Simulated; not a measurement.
# EuAlSi (P-6m2): equation of state, part 3 of 4

Aim: the bulk modulus of EuAlSi (P-6m2) from energies at several volumes around the relaxed one, with shape and atoms relaxed at each.

DFT r²SCAN, scalar-relativistic, plane waves, PAW.

## (4) Scaling the volume by 0.960

File input.yaml:

```yaml
crystal:
  lattice:
    - [4.1732173267, 0.0, 0.0]
    - [-2.0866086633, 3.6141122205, 0.0]
    - [0.0, 0.0, 4.3585539109]
  atoms:
    - { symbol: Eu, position: [0.0, 0.0, 0.0], spin: 7.5 }
    - { symbol: Al, position: [0.6666666667, 0.3333333333, 0.5] }
    - { symbol: Si, position: [0.3333333333, 0.6666666667, 0.5] }
basis:
  ecutwfc: 500
  ecutrho_ratio: 4
kpoints:
  mp_grid: { grid: [12, 12, 10] }
hamiltonian:
  xc: r2scan
scf:
  occupations: { method: gaussian, width: 0.05 }
output:
  forces: true
  stress: true
  eigenvalues: true
  populations: true
magnetization:
  spin_polarized: true
relax:
  f_tol: 0.01
  max_steps: 40
  cell: { stress_tol: 0.1, fix: [volume] }
```

On the command line:

```console
$ dft run input.yaml --threads 2 --pin off --max-ram 5120MiB --backend cpu --events-out ev --progress --plain --runs-dir out
```

What it wrote:

```text
Warning: where an SCF of this run starts from atoms to list the orders of its open shells, Eu (site 0, from 0) starts with 6.32 μB on its 4f shell and 0.68 μB on its 5d shell, in the place of the 7.50 μB that the deck gives it: its open shells can hold no more by Hund's first rule. To start from spheres of the given moment, type scf.initial_density.shell_occupations: []
Warning: RAYON_NUM_THREADS=2 ignored (pool sized by the plan → 2); use --threads N
Eu: projections on atomic orbitals take those of the free atom [Kr 4d10] 4f7 5s2 5p6 5d0 6s2, of charge +0.00 (hamiltonian.pseudopotentials.projection_atoms); the dataset's partial waves leave at most 1.0e-3 of an orbital's norm unspanned inside its sphere
Engine: dft, x86_64-unknown-linux-gnu
Pseudopotentials: kind: paw
Pseudopotential: Eu, paw, valence charge 17, recommended cutoff 500 eV (meta_gga), Eu.paw
Pseudopotential: Al, paw, valence charge 3, recommended cutoff 500 eV (meta_gga), Al.paw
Pseudopotential: Si, paw, valence charge 4, recommended cutoff 500 eV (meta_gga), Si.paw
Functional definition: r2SCAN
  parameter k0 = 0.174
  parameter k1 = 0.065
  parameter a1 = 4.9479
  exchange = r2scan_x(k0 = k0, k1 = k1, a1 = a1)
  correlation = r2scan_c
Crystal: 3 atoms, lattice volume = 65.738 Å³
Basis set: ecut = 500 eV, 1665 PW (Γ), exchange–correlation on 128×128×128 points (64 copies of the dense FFT grid, shifted against one another)
Bands: 20, of which v1, the nominal top of the filled ones, is band 12 counted from 1 (11 counted from 0)
Symmetry: 12 space group operations
Space group: P-6m2 (ITA 187), of the structure as read, at distance tolerance 4.0e-5 Å
Magnetic group: BNS 187.209 (UNI 1439), of the structure as read, at distance tolerance 4.0e-5 Å
k-points: 114 of 1440 (time reversal used)
Non-local potential: Eu, projectors of the file, l = 0: 3, l = 1: 2, l = 2: 2, l = 3: 3
Non-local potential: Al, projectors of the file, l = 0: 2, l = 1: 2, l = 2: 1
Non-local potential: Si, projectors of the file, l = 0: 2, l = 1: 2, l = 2: 2
PAW form: soft (Blöchl's): semilocal exchange-correlation on the pseudo side does not see the compensation charge
PAW frozen core: Eu, regenerated for the run's functional (the file was generated under x = pbe(κ = 0.804, μ = 0.2195149727645171), c = pbe(β = 0.06672455060314922))
PAW frozen core: Al, regenerated for the run's functional (the file was generated under x = pbe(κ = 0.804, μ = 0.2195149727645171), c = pbe(β = 0.06672455060314922))
PAW frozen core: Si, regenerated for the run's functional (the file was generated under x = pbe(κ = 0.804, μ = 0.2195149727645171), c = pbe(β = 0.06672455060314922))
PAW one-centre angular grid: Eu, 2702 points (default); XC on 160 Gauss nodes
PAW one-centre angular grid: Al, 302 points (default); XC on 160 Gauss nodes
PAW one-centre angular grid: Si, 302 points (default); XC on 160 Gauss nodes
Initial density: superposition of atomic densities (chi_scale 0.1, normalization cell)
Starting moments: Σ|m| = 7.5 μB on 1 of 3 sites
Initial wavefunctions: pseudopotential atomic-orbital guess
Functional: x = r2scan, c = r2scan; τ floored in thin density (d = 2e-4 eV/Å³)
iter 1 solved again at ethr=2.09e-3 eV; its pass at ethr=3.10e-3 eV (dr2=5.02e-1 eV) is discarded
SCF iter   1: F=—  HF=-9960.629532 eV  |F-HF|=—  |Δ(HF+E_count)|=         —  Δρ=3.04e-2 (↑3.04e-2 ↓2.18e-2)  dr2=5.08e-1  dr2_τ=4.77e-3  dr2_m=3.11e-1  M=6.894 μB ∫|m|=6.949 μB  β_m=1.00  ethr=2.09e-3  ⟨swp⟩=2.1  Hψ=33299  notcnv=0
Mixer restart at iter 1: flushing history
preconditioner: auto → Kerker (q_TF=auto, 2.307 Å⁻¹)  [metal: Δε(μ)=0.006 eV  Ē_g=9.385 eV  σ=0.050 eV  W_gap=0.07  n_scr=20 (ndim 8)  ℏωp=20.0 eV  f_vac=0.000  D(μ)=4.62/eV (n_scr^D=58)]
spin=Collinear: Kerker preconditioning applied to the charge; magnetization (m = ρ↑ − ρ↓) channel mixes plain (no charge-response kernel on spin).
SCF iter   2: F=—  HF=-9960.935389 eV  |F-HF|=—  |Δ(HF+E_count)|=   3.06e-1  Δρ=1.05e-2 (↑1.05e-2 ↓1.04e-2)  dr2=3.18e-1  dr2_τ=2.99e-3  dr2_m=1.59e-3  M=6.863 μB ∫|m|=6.958 μB  β_m=1.00  ethr=2.09e-3  ⟨swp⟩=2.5  Hψ=10199  notcnv=0  defer=199  κ⁻¹=1.0e0(r=1)
SCF iter   3: F=—  HF=-9961.043575 eV  |F-HF|=—  |Δ(HF+E_count)|=   1.08e-1  Δρ=8.06e-3 (↑8.06e-3 ↓7.89e-3)  dr2=1.81e-1  dr2_τ=4.98e-4  dr2_m=4.60e-4  M=6.898 μB ∫|m|=7.013 μB  β_m=1.00  ethr=1.33e-3  ⟨swp⟩=2.2  Hψ=7186  notcnv=0  defer=199  κ⁻¹=7.0e-2(r=2)
SCF iter   4: F=—  HF=-9961.272507 eV  |F-HF|=—  |Δ(HF+E_count)|=   2.29e-1  Δρ=3.84e-3 (↑3.84e-3 ↓2.46e-3)  dr2=2.42e-2  dr2_τ=1.73e-4  dr2_m=7.74e-4  M=7.009 μB ∫|m|=7.155 μB  β_m=1.00  ethr=7.53e-4  ⟨swp⟩=3.2  Hψ=9823  notcnv=0  defer=204  κ⁻¹=8.0e-3(r=3)
SCF iter   5: F=—  HF=-9961.291179 eV  |F-HF|=—  |Δ(HF+E_count)|=   1.87e-2  Δρ=3.90e-3 (↑3.90e-3 ↓2.33e-3)  dr2=2.68e-2  dr2_τ=1.06e-4  dr2_m=5.21e-4  M=7.028 μB ∫|m|=7.165 μB  β_m=1.00  ethr=1.01e-4  ⟨swp⟩=1.7  Hψ=6258  notcnv=0  defer=225  κ⁻¹=4.4e-4(r=4)
SCF iter   6: F=—  HF=-9961.272568 eV  |F-HF|=—  |Δ(HF+E_count)|=   1.86e-2  Δρ=4.65e-3 (↑4.65e-3 ↓2.34e-3)  dr2=3.27e-2  dr2_τ=9.96e-5  dr2_m=1.12e-3  M=7.013 μB ∫|m|=7.158 μB  β_m=1.00  ethr=1.01e-4  ⟨swp⟩=2.3  Hψ=5995  notcnv=0  defer=245  κ⁻¹=4.4e-4(r=5)
SCF iter   7: F=—  HF=-9961.358632 eV  |F-HF|=—  |Δ(HF+E_count)|=   8.61e-2  Δρ=8.75e-4 (↑8.75e-4 ↓8.41e-4)  dr2=2.26e-3  dr2_τ=1.93e-5  dr2_m=5.66e-5  M=7.130 μB ∫|m|=7.237 μB  β_m=1.00  ethr=1.01e-4  ⟨swp⟩=4.1  Hψ=11694  notcnv=0  defer=261  κ⁻¹=6.6e-5(r=6)
SCF iter   8: F=—  HF=-9961.359375 eV  |F-HF|=—  |Δ(HF+E_count)|=   7.42e-4  Δρ=6.63e-4 (↑6.25e-4 ↓6.63e-4)  dr2=1.11e-3  dr2_τ=8.59e-6  dr2_m=4.21e-5  M=7.142 μB ∫|m|=7.254 μB  β_m=1.00  ethr=9.43e-6  ⟨swp⟩=2.9  Hψ=8978  notcnv=0  defer=278  κ⁻¹=3.4e-5(r=7)
SCF iter   9: F=—  HF=-9961.359917 eV  |F-HF|=—  |Δ(HF+E_count)|=   5.42e-4  Δρ=2.61e-4 (↑2.61e-4 ↓2.41e-4)  dr2=1.60e-4  dr2_τ=1.34e-6  dr2_m=6.33e-6  M=7.155 μB ∫|m|=7.273 μB  β_m=1.00  ethr=4.63e-6  ⟨swp⟩=2.4  Hψ=8614  notcnv=0  defer=275  κ⁻¹=2.0e-5(r=8)
SCF iter  10: F=—  HF=-9961.359928 eV  |F-HF|=—  |Δ(HF+E_count)|=   1.10e-5  Δρ=2.23e-4 (↑2.23e-4 ↓1.25e-4)  dr2=4.19e-5  dr2_τ=3.10e-7  dr2_m=7.36e-6  M=7.158 μB ∫|m|=7.273 μB  β_m=1.00  ethr=6.67e-7  ⟨swp⟩=2.0  Hψ=7924  notcnv=0  defer=276  κ⁻¹=4.2e-5(r=8)
SCF iter  11: F=—  HF=-9961.359949 eV  |F-HF|=—  |Δ(HF+E_count)|=   2.18e-5  Δρ=1.02e-4 (↑1.02e-4 ↓7.26e-5)  dr2=1.56e-5  dr2_τ=1.37e-7  dr2_m=1.12e-6  M=7.154 μB ∫|m|=7.266 μB  β_m=1.00  ethr=1.74e-7  ⟨swp⟩=2.0  Hψ=7333  notcnv=0  defer=275  κ⁻¹=1.7e-5(r=8)
SCF iter  12: F=—  HF=-9961.359971 eV  |F-HF|=—  |Δ(HF+E_count)|=   2.19e-5  Δρ=4.58e-5 (↑4.10e-5 ↓4.58e-5)  dr2=4.50e-6  dr2_τ=3.82e-8  dr2_m=1.15e-7  M=7.151 μB ∫|m|=7.263 μB  β_m=1.00  ethr=6.50e-8  ⟨swp⟩=2.0  Hψ=7315  notcnv=0  defer=275  κ⁻¹=1.4e-5(r=8)
SCF iter  13: F=—  HF=-9961.359978 eV  |F-HF|=—  |Δ(HF+E_count)|=   6.60e-6  Δρ=2.20e-5 (↑2.20e-5 ↓2.00e-5)  dr2=1.05e-6  dr2_τ=5.34e-9  dr2_m=4.30e-8  M=7.152 μB ∫|m|=7.265 μB  β_m=1.00  ethr=1.88e-8  ⟨swp⟩=2.0  Hψ=7308  notcnv=0  defer=275  κ⁻¹=3.1e-6(r=8)
SCF iter  14: F=—  HF=-9961.359978 eV  |F-HF|=—  |Δ(HF+E_count)|=   2.50e-7  Δρ=9.97e-6 (↑9.17e-6 ↓9.97e-6)  dr2=1.81e-7  dr2_τ=1.58e-9  dr2_m=1.73e-8  M=7.152 μB ∫|m|=7.265 μB  β_m=1.00  ethr=4.37e-9  ⟨swp⟩=2.3  Hψ=7473  notcnv=0  defer=275  κ⁻¹=9.7e-7(r=8)
SCF iter  15: F=—  HF=-9961.359978 eV  |F-HF|=—  |Δ(HF+E_count)|=   1.62e-7  Δρ=6.37e-6 (↑5.48e-6 ↓6.37e-6)  dr2=4.33e-8  dr2_τ=1.22e-9  dr2_m=4.69e-9  M=7.152 μB ∫|m|=7.265 μB  β_m=1.00  ethr=7.52e-10  ⟨swp⟩=2.0  Hψ=7002  notcnv=0  defer=275  κ⁻¹=2.6e-5(r=8)
SCF iter  16: F=-9961.359978 eV  HF=-9961.359978 eV  |F-HF|=2.92e-8  |Δ(HF+E_count)|=   1.23e-7  Δρ=5.86e-6 (↑5.86e-6 ↓2.91e-6)  dr2=3.07e-8  dr2_τ=3.14e-10  dr2_m=6.46e-9  M=7.152 μB ∫|m|=7.264 μB  ethr=1.81e-10  ⟨swp⟩=7.5  Hψ=22712  notcnv=0
SCF 1 converged in 16 iterations: F = -9961.359978 eV  dr2 = 3.07e-8
relax step   1: F+E_penalty+E_count = -9961.35997843 eV  Δ(F+E_penalty+E_count) = +0.000e0 eV  max|allowed force component| = 1.110e-16 eV/Å  Δτ_max = 0.0000 Å  P = +2.713 GPa  Ω = 65.738 Å³  fix = [volume]  reactions: volume +2.713 GPa  (16 SCF iters, dr2 threshold 1.00e-7 eV, accepted)
Initial density: handed on by an earlier stage of this run
Starting moments: Σ|m| = 7.5 μB on 1 of 3 sites; this step starts from the density that it was given
Initial wavefunctions: those handed on with the density
iter 1 solved again at ethr=9.49e-7 eV; its pass at ethr=3.10e-3 eV (dr2=2.28e-4 eV) is discarded
SCF iter   1: F=—  HF=-9961.359715 eV  |F-HF|=—  |Δ(HF+E_count)|=         —  Δρ=9.60e-4 (↑9.28e-4 ↓9.60e-4)  dr2=2.65e-4  dr2_τ=1.06e-4  dr2_m=5.05e-4  M=7.150 μB ∫|m|=7.264 μB  β_m=1.00  ethr=9.49e-7  ⟨swp⟩=2.7  Hψ=30646  notcnv=0
preconditioner: auto → Kerker (q_TF=auto, 2.307 Å⁻¹)  [metal: Δε(μ)=0.003 eV  Ē_g=11.437 eV  σ=0.050 eV  W_gap=0.04  n_scr=20 (ndim 8)  ℏωp=21.5 eV  f_vac=0.000  D(μ)=1.68/eV (n_scr^D=8)]
spin=Collinear: Kerker preconditioning applied to the charge; magnetization (m = ρ↑ − ρ↓) channel mixes plain (no charge-response kernel on spin).
SCF iter   2: F=—  HF=-9961.361250 eV  |F-HF|=—  |Δ(HF+E_count)|=   1.54e-3  Δρ=2.46e-4 (↑2.46e-4 ↓2.26e-4)  dr2=1.61e-4  dr2_τ=8.66e-7  dr2_m=1.52e-5  M=7.150 μB ∫|m|=7.264 μB  β_m=1.00  ethr=9.49e-7  ⟨swp⟩=2.0  Hψ=7223  notcnv=0  κ⁻¹=1.0e0(r=1)
SCF iter   3: F=—  HF=-9961.361269 eV  |F-HF|=—  |Δ(HF+E_count)|=   1.95e-5  Δρ=1.29e-4 (↑1.24e-4 ↓1.29e-4)  dr2=9.50e-5  dr2_τ=1.30e-7  dr2_m=1.23e-7  M=7.150 μB ∫|m|=7.265 μB  β_m=1.00  ethr=6.70e-7  ⟨swp⟩=2.1  Hψ=5349  notcnv=0  κ⁻¹=2.6e-2(r=2)
SCF iter   4: F=—  HF=-9961.361256 eV  |F-HF|=—  |Δ(HF+E_count)|=   1.31e-5  Δρ=8.08e-5 (↑8.08e-5 ↓5.39e-5)  dr2=1.92e-5  dr2_τ=5.23e-8  dr2_m=9.40e-7  M=7.150 μB ∫|m|=7.265 μB  β_m=1.00  ethr=3.96e-7  ⟨swp⟩=2.3  Hψ=5688  notcnv=0  κ⁻¹=1.4e-2(r=3)
SCF iter   5: F=—  HF=-9961.361257 eV  |F-HF|=—  |Δ(HF+E_count)|=   7.16e-7  Δρ=4.40e-5 (↑4.40e-5 ↓2.77e-5)  dr2=3.62e-6  dr2_τ=2.29e-8  dr2_m=1.30e-7  M=7.150 μB ∫|m|=7.264 μB  β_m=1.00  ethr=7.98e-8  ⟨swp⟩=2.5  Hψ=7043  notcnv=0  κ⁻¹=3.2e-3(r=4)
SCF iter   6: F=—  HF=-9961.361259 eV  |F-HF|=—  |Δ(HF+E_count)|=   1.75e-6  Δρ=2.51e-5 (↑2.51e-5 ↓2.37e-5)  dr2=2.02e-6  dr2_τ=6.31e-9  dr2_m=3.37e-9  M=7.150 μB ∫|m|=7.264 μB  β_m=1.00  ethr=1.51e-8  ⟨swp⟩=2.4  Hψ=6356  notcnv=0  κ⁻¹=3.7e-4(r=5)
SCF iter   7: F=—  HF=-9961.361261 eV  |F-HF|=—  |Δ(HF+E_count)|=   2.32e-6  Δρ=1.87e-5 (↑1.87e-5 ↓7.59e-6)  dr2=5.33e-7  dr2_τ=1.99e-9  dr2_m=3.19e-8  M=7.149 μB ∫|m|=7.264 μB  β_m=1.00  ethr=8.41e-9  ⟨swp⟩=2.1  Hψ=7216  notcnv=0  κ⁻¹=8.3e-5(r=6)
SCF iter   8: F=—  HF=-9961.361262 eV  |F-HF|=—  |Δ(HF+E_count)|=   3.67e-7  Δρ=1.26e-5 (↑1.26e-5 ↓8.99e-6)  dr2=2.71e-7  dr2_τ=1.37e-9  dr2_m=5.93e-9  M=7.149 μB ∫|m|=7.263 μB  β_m=1.00  ethr=2.22e-9  ⟨swp⟩=2.2  Hψ=6979  notcnv=0  κ⁻¹=1.8e-5(r=7)
SCF iter   9: F=-9961.361261 eV  HF=-9961.361262 eV  |F-HF|=1.78e-7  |Δ(HF+E_count)|=   6.85e-8  Δρ=1.36e-5 (↑1.36e-5 ↓3.16e-6)  dr2=1.73e-7  dr2_τ=2.44e-10  dr2_m=2.88e-8  M=7.149 μB ∫|m|=7.263 μB  ethr=1.13e-9  ⟨swp⟩=3.4  Hψ=18092  notcnv=0
SCF 2 converged in 9 iterations: F = -9961.361261 eV  dr2 = 1.73e-7
relax step   2: F+E_penalty+E_count = -9961.36126144 eV  Δ(F+E_penalty+E_count) = -1.283e-3 eV  max|allowed force component| = 6.168e-18 eV/Å  Δτ_max = 0.0000 Å  P = +2.461 GPa  Ω = 65.738 Å³  energy of the carried Pulay correction = +1.156e-7 eV  fix = [volume]  reactions: volume +2.461 GPa  (9 SCF iters, dr2 threshold 3.00e-7 eV, accepted)
Initial wavefunctions: pseudopotential atomic-orbital guess (no wavefunctions were taken with the density)
iter 1 solved again at ethr=1.03e-7 eV; its pass at ethr=3.10e-3 eV (dr2=2.48e-5 eV) is discarded
SCF iter   1: F=—  HF=-9961.361265 eV  |F-HF|=—  |Δ(HF+E_count)|=         —  Δρ=6.18e-6 (↑5.41e-6 ↓6.18e-6)  dr2=5.70e-8  dr2_τ=9.94e-9  dr2_m=6.77e-9  M=7.149 μB ∫|m|=7.264 μB  β_m=1.00  ethr=1.03e-7  ⟨swp⟩=3.7  Hψ=40852  notcnv=0
preconditioner: auto → Kerker (q_TF=auto, 2.307 Å⁻¹)  [metal: Δε(μ)=0.003 eV  Ē_g=11.438 eV  σ=0.050 eV  W_gap=0.03  n_scr=20 (ndim 8)  ℏωp=21.5 eV  f_vac=0.000  D(μ)=1.70/eV (n_scr^D=8)]
spin=Collinear: Kerker preconditioning applied to the charge; magnetization (m = ρ↑ − ρ↓) channel mixes plain (no charge-response kernel on spin).
SCF iter   2: F=—  HF=-9961.361265 eV  |F-HF|=—  |Δ(HF+E_count)|=   2.51e-7  Δρ=3.66e-6 (↑3.18e-6 ↓3.66e-6)  dr2=2.09e-8  dr2_τ=1.32e-9  dr2_m=7.49e-10  M=7.149 μB ∫|m|=7.263 μB  β_m=1.00  ethr=2.37e-10  ⟨swp⟩=3.0  Hψ=8500  notcnv=0  κ⁻¹=1.0e0(r=1)
SCF iter   3: F=—  HF=-9961.361265 eV  |F-HF|=—  |Δ(HF+E_count)|=   2.37e-8  Δρ=3.11e-6 (↑3.11e-6 ↓2.10e-6)  dr2=8.90e-9  dr2_τ=3.07e-10  dr2_m=9.82e-10  M=7.149 μB ∫|m|=7.263 μB  β_m=1.00  ethr=8.71e-11  ⟨swp⟩=2.0  Hψ=7078  notcnv=0  κ⁻¹=2.7e-1(r=2)
SCF iter   4: F=—  HF=-9961.361265 eV  |F-HF|=—  |Δ(HF+E_count)|=   7.00e-9  Δρ=2.15e-6 (↑2.15e-6 ↓1.62e-6)  dr2=5.92e-9  dr2_τ=1.41e-10  dr2_m=1.34e-10  M=7.149 μB ∫|m|=7.263 μB  β_m=1.00  ethr=3.71e-11  ⟨swp⟩=1.2  Hψ=4750  notcnv=0  κ⁻¹=2.9e-2(r=3)
SCF iter   5: F=—  HF=-9961.361265 eV  |F-HF|=—  |Δ(HF+E_count)|=   6.57e-9  Δρ=9.85e-7 (↑8.45e-7 ↓9.85e-7)  dr2=1.70e-9  dr2_τ=1.94e-11  dr2_m=1.12e-11  M=7.149 μB ∫|m|=7.263 μB  β_m=1.00  ethr=2.47e-11  ⟨swp⟩=2.4  Hψ=6502  notcnv=0  κ⁻¹=7.6e-3(r=4)
SCF iter   6: F=—  HF=-9961.361265 eV  |F-HF|=—  |Δ(HF+E_count)|=   2.04e-9  Δρ=4.59e-7 (↑4.59e-7 ↓2.69e-7)  dr2=2.74e-10  dr2_τ=5.41e-12  dr2_m=1.38e-11  M=7.149 μB ∫|m|=7.263 μB  β_m=1.00  ethr=7.09e-12  ⟨swp⟩=2.0  Hψ=7232  notcnv=0  κ⁻¹=1.2e-3(r=5)
SCF iter   7: F=—  HF=-9961.361265 eV  |F-HF|=—  |Δ(HF+E_count)|=  4.13e-10  Δρ=3.08e-7 (↑3.08e-7 ↓1.72e-7)  dr2=1.38e-10  dr2_τ=1.51e-12  dr2_m=1.23e-11  M=7.149 μB ∫|m|=7.263 μB  β_m=1.00  ethr=1.14e-12  ⟨swp⟩=2.4  Hψ=6854  notcnv=0  κ⁻¹=2.0e-4(r=6)
SCF iter   8: F=—  HF=-9961.361265 eV  |F-HF|=—  |Δ(HF+E_count)|=  1.60e-10  Δρ=1.72e-7 (↑1.72e-7 ↓1.48e-7)  dr2=2.93e-11  dr2_τ=1.97e-12  dr2_m=2.90e-12  M=7.149 μB ∫|m|=7.263 μB  β_m=1.00  ethr=1.00e-12  ⟨swp⟩=2.0  Hψ=7121  notcnv=0  κ⁻¹=3.4e-5(r=7)
SCF iter   9: F=-9961.361265 eV  HF=-9961.361265 eV  |F-HF|=6.55e-11  |Δ(HF+E_count)|=  7.28e-11  Δρ=1.27e-7 (↑1.27e-7 ↓1.12e-7)  dr2=5.04e-12  dr2_τ=1.53e-12  dr2_m=7.81e-13  M=7.149 μB ∫|m|=7.263 μB  ethr=1.00e-12  ⟨swp⟩=3.1  Hψ=16526  notcnv=0
SCF 3 converged in 9 iterations: F = -9961.361265 eV  dr2 = 5.04e-12
relax step   3: F+E_penalty+E_count = -9961.36126487 eV  Δ(F+E_penalty+E_count) = -3.430e-6 eV  max|allowed force component| = 1.465e-17 eV/Å  Δτ_max = 0.0000 Å  P = +2.463 GPa  Ω = 65.738 Å³  fix = [volume]  reactions: volume +2.463 GPa  stress off target by 8.03e-2 GPa on what of the cell is left free  SCF on the basis re-selected at this cell (its energy is not comparable with the rows above)  (9 SCF iters)
basis re-selected at this cell: Δ(F+E_penalty+E_count) = -3.430e-6 eV, ΔP = +0.002 GPa vs the last step (what re-selecting the basis moved, of the pressure what is left beyond the Pulay correction that the steps carried, after the strain that the cell walked since its last selection, with what the two solves' SCF thresholds leave and, on support functions, any second-order correction that the steps lacked; it is no measure of the basis error at this ecutwfc). This SCF's stress stands 8.03e-2 GPa from its target on what of the cell is left free (relax.cell.stress_tol is 1.00e-1 GPa) and its largest allowed force component is 1.46e-17 eV/Å (relax.f_tol is 1.00e-2 eV/Å): within both
SCF converged after 9 iterations
Stability not checked: this state was not tested for a lower state beside it, because the mixer in use, unlike msr1, does not test its closes by its own steps (another_mixer; see scf.mixing.algorithm and scf.lower_state_search)
Magnetization: 7.1491 μB (15.5745 up, 8.4255 down)
Absolute magnetization: 7.2640 μB (∫|ρ↑−ρ↓|, with the PAW one-centre terms)
Spin contamination: 0.0227 ħ² per cell (⟨S²⟩ above its minimum at these occupations)
Per-site moments (μB) at R_I (Å): [(6.800071003679797, 1.3387945556860488), (0.006257865202381001, 0.9967412790892194), (-0.02513326812506424, 0.9967412790892194)]
Free energy (F): -9961.361265 eV
Harris-Foulkes:  -9961.361265 eV  (|F-HF|=6.55e-11)
Internal energy: -9961.359138 eV  (E = F + TS)
E sigma→0 (E₀):  -9961.360201 eV
Entropy (-TS):   -0.002127 eV (-0.709 meV/atom)
Fermi energy:    9.827897 eV
--- Per-component energies (eV) ---
  E_band       = -2.455993
  E_kinetic    = 420.497442
  E_local      = -2201.815578  (includes V_loc(G=0)·N_el)
  E_nonlocal   = 499.183842
  E_hartree    = 896.902335
  E_xc         = -261.943605
  E_vxc        = -309.879963  (∫ρ·V_xc dr)
  E_paw        = -7395.856105  (= ΣΔE_a)
  E_vpaw       = -220.477254  (= ΣTr[D̂ρ^β])
  E_aug_tail   = 0.000003  (compensation charges beyond the density's cutoff)
  E_vtau       = 16.230806  (kinetic-family band-sum trace: ∫τ·v_τ [+ j·A + Jᵃ·Aᵃ] dr)
  E_ewald      = -1918.471676
  E_core_change = 0.144202  (= ΣΔE_core)
  E_smearing   = -0.002127  (= −TS)
  E_closure    = -0.000000  (closes the sum)
  Σ components = -9961.361265   (vs F -9961.361265, Δ=0.00e0)
--- Forces (eV/Å), atoms counted from 1 ---
  atom   1  Eu     0.00000000     0.00000000     0.00000000
  atom   2  Al    -0.00000000    -0.00000000     0.00000000
  atom   3  Si     0.00000000     0.00000000     0.00000000
  max |Σ_I F_I| component: 1.16e-17 eV/Å
--- Stress (GPa, compression-positive) ---
        2.503183       0.000000       0.000000
        0.000000       2.503183       0.000000
        0.000000       0.000000       2.382679
  P = ⅓ Tr σ = 2.4630 GPa (24.630 kbar)
--- Band table (eV; the first three rows and the last of 228) ---
  k-point 0 ↑: bands = ["-32.6284", "-10.8435", "-10.6814", "-10.6814", "-0.7745", "8.0178", "8.0178", "8.2581", "8.9899", "9.3583", "9.3583", "9.3631", "9.4801", "9.4801", "9.5206", "9.8520", "11.2578", "12.4796", "12.4796", "13.4977"]
  k-point 1 ↑: bands = ["-32.6281", "-10.8584", "-10.6802", "-10.6802", "-0.6963", "7.6027", "8.0544", "8.0544", "9.2190", "9.3638", "9.3638", "9.4150", "9.5006", "9.5006", "9.5207", "10.2133", "11.3203", "11.9317", "11.9317", "14.0340"]
  k-point 2 ↑: bands = ["-32.6272", "-10.8970", "-10.6772", "-10.6772", "-0.4795", "6.6499", "8.1523", "8.1523", "9.3119", "9.3820", "9.3820", "9.4525", "9.5208", "9.5656", "9.5656", "11.0478", "11.2356", "11.2356", "11.4970", "13.4250"]
  k-point 113 ↓: bands = ["-28.9861", "-8.3315", "-8.2093", "-8.2061", "1.6418", "3.6026", "6.5271", "8.1806", "9.2728", "12.8921", "14.3332", "14.4242", "15.0727", "15.6268", "15.6336", "15.7370", "15.8521", "16.0095", "16.3639", "16.4120"]
--- Relaxed structure (2 steps of the walk, 2 accepted, 1 SCFs on fresh bases) ---
  F+E_penalty+E_count = -9961.36126487 eV   max|allowed force component| = 1.465e-17 eV/Å   (the final SCF, on the basis selected at the relaxed cell)
  cell:  # Å, volume = 65.7378 Å³
    - [4.185227969415075, -2.895044083235103e-11, 0.0]
    - [-2.092613984682465, 3.624513742157091, 0.0]
    - [0.0, 0.0, 4.3335737095113505]
  atoms:
    - { symbol: Eu, position: [2.363016811030491e-34, 8.289424461398831e-35, 0.0] }
    - { symbol: Al, position: [0.6666666666666666, 0.3333333333333333, 0.49999999999999994] }
    - { symbol: Si, position: [0.3333333333333332, 0.6666666666666666, 0.49999999999999994] }
--- Löwdin populations: 3 sites ---
  site symbol       q [e]    m [muB]
     0     Eu     16.8935     7.1259
     1     Al      2.8829     0.0626
     2     Si      4.1489    -0.0546
  spilling = 0.003110 (of n_electrons = 24.000000)
```

Wall time 2.1 min (2 threads of Intel Xeon 6975P-C (Granite Rapids), shared host); peak memory 0.86 GiB.

How the relaxation went:

| step | energy from step 1 (meV/atom) | largest force component (eV/Å) | pressure (GPa) | volume (Å³/atom) |
| --- | --- | --- | --- | --- |
| 1 | 0.0 | 0.000 | 2.71 | 21.913 |
| 2 | -0.4 | 0.000 | 2.46 | 21.913 |
| 3 | -0.4 | 0.000 | 2.46 | 21.913 |

Step 1 is the start. Step 3 repeats the geometry before it on a plane-wave basis chosen anew for the final cell, which leaves the energy as it was.

This gives: volume 21.913 Å³/atom, pressure 2.46 GPa, metallic, moments in the atoms' spheres Eu 6.80 μB.

(Continued in part 4 of 4.)
